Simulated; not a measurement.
**Molecular dynamics of Rb₆As₂F₁₁**

The input (input.yaml):

```yaml
crystal:
  lattice:
    - [-3.202285, 5.084219, 6.769167]
    - [5.634291, -1.924621, 6.769167]
    - [5.529865, 7.00884, 0.0]
  atoms:
    - { symbol: Rb, position: [0.24133291, 0.25859009, 0.70130347] }
    - { symbol: Rb, position: [0.21467262, 0.79014672, 0.30882894] }
    - { symbol: Rb, position: [0.67893756, 0.26933837, 0.21607556] }
    - { symbol: As, position: [-0.00885271, -0.02270894, 0.03658698] }
    - { symbol: F, position: [0.00176108, 0.75472827, 0.00124341] }
    - { symbol: F, position: [0.52705118, 0.72236624, 0.5384796] }
    - { symbol: F, position: [0.72430081, 0.04491191, 0.00617261] }
    - { symbol: F, position: [0.74951473, 0.46289654, 0.4330537] }
    - { symbol: F, position: [0.12711487, 0.07263559, 0.59084665] }
    - { symbol: F, position: [0.53993656, 0.47546716, 0.75747079] }
    - { symbol: Rb, position: [0.72613174, 0.77962972, 0.2836777] }
    - { symbol: Rb, position: [0.84010335, 0.13483623, 0.65318594] }
    - { symbol: Rb, position: [0.23490558, 0.79235278, 0.7484182] }
    - { symbol: As, position: [0.52448779, 0.49762016, 0.53636727] }
    - { symbol: F, position: [0.57791624, 0.22888136, 0.53408603] }
    - { symbol: F, position: [1.04550941, 0.14863708, 1.09918824] }
    - { symbol: F, position: [0.27648552, 0.56233908, 0.58520827] }
    - { symbol: F, position: [0.20265125, 0.92753166, 1.02504269] }
    - { symbol: F, position: [0.48346863, 0.6208052, 0.29320637] }
basis:
  ecutwfc: 420.0
kpoints:
  mp_grid: { grid: [1, 1, 1] }
hamiltonian:
  xc: pbe
  dispersion: d3bj
scf:
  occupations: { method: fermi_dirac, width: 0.05 }
  lower_state_search: "off"
md:
  timestep: 2
  n_steps: 210
  ensemble: nve
  temperature: 1120.0
  initial_velocities: maxwell_boltzmann
  seed: 983820
```

Command:

```bash
$ dft run input.yaml --threads 1 --pin off --max-ram 3072MiB --backend cpu --events-out ev --progress --plain --runs-dir out
```

It goes on from the last frame of an earlier run, with new velocities.

Output, in part (step lines):

```
md step     0: t =     0.00 fs  T =  1120.0 K  F+E_penalty+E_count = -38221.98781652 eV  E_kin = 2.605882 eV  conserved = -38219.38193494 eV  (27 SCF iters)
md step     1: t =     2.00 fs  T =  1090.4 K  F+E_penalty+E_count = -38221.91878341 eV  E_kin = 2.537075 eV  conserved = -38219.38170816 eV  (19 SCF iters)
md step     2: t =     4.00 fs  T =  1059.9 K  F+E_penalty+E_count = -38221.84763502 eV  E_kin = 2.466108 eV  conserved = -38219.38152700 eV  (18 SCF iters)
md step     3: t =     6.00 fs  T =  1029.8 K  F+E_penalty+E_count = -38221.77737000 eV  E_kin = 2.395956 eV  conserved = -38219.38141401 eV  (18 SCF iters)
md step     4: t =     8.00 fs  T =  1000.8 K  F+E_penalty+E_count = -38221.70996389 eV  E_kin = 2.328586 eV  conserved = -38219.38137762 eV  (18 SCF iters)
md step     5: t =    10.00 fs  T =   973.4 K  F+E_penalty+E_count = -38221.64624234 eV  E_kin = 2.264836 eV  conserved = -38219.38140622 eV  (8 SCF iters)
md step     6: t =    12.00 fs  T =   947.5 K  F+E_penalty+E_count = -38221.58605134 eV  E_kin = 2.204581 eV  conserved = -38219.38147013 eV  (7 SCF iters)
md step     7: t =    14.00 fs  T =   922.8 K  F+E_penalty+E_count = -38221.52869599 eV  E_kin = 2.147165 eV  conserved = -38219.38153078 eV  (8 SCF iters)
[... lines left out ...]
md step   210: t =   420.00 fs  T =   979.0 K  F+E_penalty+E_count = -38221.65887751 eV  E_kin = 2.277827 eV  conserved = -38219.38105071 eV  (18 SCF iters)
```

The steps, from the saved trajectory:

```csv
time (fs),T (K),potential energy less start (eV),conserved less start (meV/atom)
0.0,1120,0.000,0.00
14.0,923,0.459,0.02
28.0,806,0.733,0.06
42.0,925,0.454,-0.01
56.0,1013,0.248,-0.02
70.0,936,0.429,0.00
84.0,793,0.761,0.03
98.0,795,0.757,0.01
112.0,811,0.718,-0.01
126.0,700,0.979,0.05
140.0,754,0.852,0.05
154.0,995,0.291,0.01
168.0,1172,-0.123,-0.05
182.0,1072,0.111,0.02
196.0,1088,0.074,-0.05
210.0,1027,0.217,0.05
224.0,1191,-0.168,-0.10
238.0,1132,-0.028,0.01
252.0,998,0.284,0.03
266.0,909,0.491,0.01
280.0,877,0.566,0.09
294.0,1106,0.032,-0.02
308.0,1141,-0.050,-0.03
322.0,1005,0.269,0.08
336.0,1088,0.074,-0.03
350.0,1018,0.238,0.00
364.0,791,0.765,0.01
378.0,753,0.854,0.01
392.0,925,0.453,0.01
406.0,1060,0.138,-0.04
420.0,979,0.329,0.05
```

The run went to its last step. The conserved energy stayed within 0.098 meV per atom of its start (net change 0.047 meV per atom), so the integration is sound. A run of 0.42 ps of so small a system gives no equilibrium averages. Limits of this set-up: coarse k mesh, odd electron count without spin.

Mean squared displacements from the first frame to the last, about the centre of mass: Rb 2.21 Å², As 0.38 Å², F 2.25 Å².

Last frame:

```xyz
19
Lattice="-3.2023 5.0842 6.7692 5.6343 -1.9246 6.7692 5.5299 7.0088 0.0000" Properties=species:S:1:pos:R:3
Rb 3.078 5.824 2.612
Rb 5.739 1.524 8.085
Rb 1.015 4.887 7.876
As 0.046 -0.019 0.474
F 4.964 -2.750 5.215
F 5.112 5.632 7.923
F -1.628 3.498 7.371
F 2.774 6.573 7.164
F 2.592 4.061 -0.026
F 4.837 5.955 5.386
Rb 4.425 4.939 10.793
Rb 2.532 8.730 5.546
Rb 7.696 4.990 5.313
As 4.038 5.058 6.705
F 1.280 5.499 4.115
F 2.456 12.549 9.218
F 5.177 3.442 5.974
F 9.776 6.432 7.349
F 3.632 3.748 8.567
```

The run took 11 min on 1 CPU thread of a shared host.
